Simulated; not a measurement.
# Cs in [Xe] 6s1: an all-electron calculation

Aim: the levels, the sizes of the orbitals and the parts of the energy of neutral caesium.

Program: a radial shooting solver on a logarithmic mesh, Libxc functionals. Level of theory: scalar-relativistic Kohn-Sham, PBE, spin-unpolarised, spherical densities, point nucleus. These are calculated values, not measurements, unless marked.

### 1 Starting point

| Quantity | Value |
| --- | --- |
| element | caesium (Z = 55) |
| charge | 0 |
| electrons | 55 |
| configuration | [Xe] 6s1 |

The outer shells:

Cs
```
[Xe] core
6s [↑ ]
```

### 2 The run

Input:

```text
Z 55
configuration [Xe] 6s1 5d0 6p0
relativity scalar-relativistic
functional pbe,pbe
spin unpolarised
nucleus point
c 137.035999084
```

**Question.** What will this run give?

**Answer**, as computed:

| quantity | value |
| --- | --- |
| total energy | -7786.9304 hartree |
| exchange-correlation share of it | 2.47 % |
| −T/E | 1.0536 |
| highest occupied level | 6s, -2.086 eV |
| most extended occupied level | 6s, <r> = 5.69 bohr |
| radius at density 0.001 e/bohr³ | 4.72 bohr |
| maxima of the radial density | 4 |
| ionisation energy, NIST | 3.894 (exp.) eV |

The radial density shows 4 maxima for 6 occupied principal shells; where shells overlap, one shows as a shoulder or not at all. −T/E is 1.054: with relativity the kinetic term as defined here no longer equals −E. Minus the highest eigenvalue, 2.086 eV, is 54 % of the tabulated ionisation energy (3.894 eV); the potential of a semilocal functional falls off too fast, so its top eigenvalue is too shallow. Spin polarisation and multiplet splitting are left out.

**Sources of the measured values.**

NIST reports: ionisation energy of Cs 3.89391 eV.

The run behind this took 0.18 s of wall time on one thread (processor not recorded).
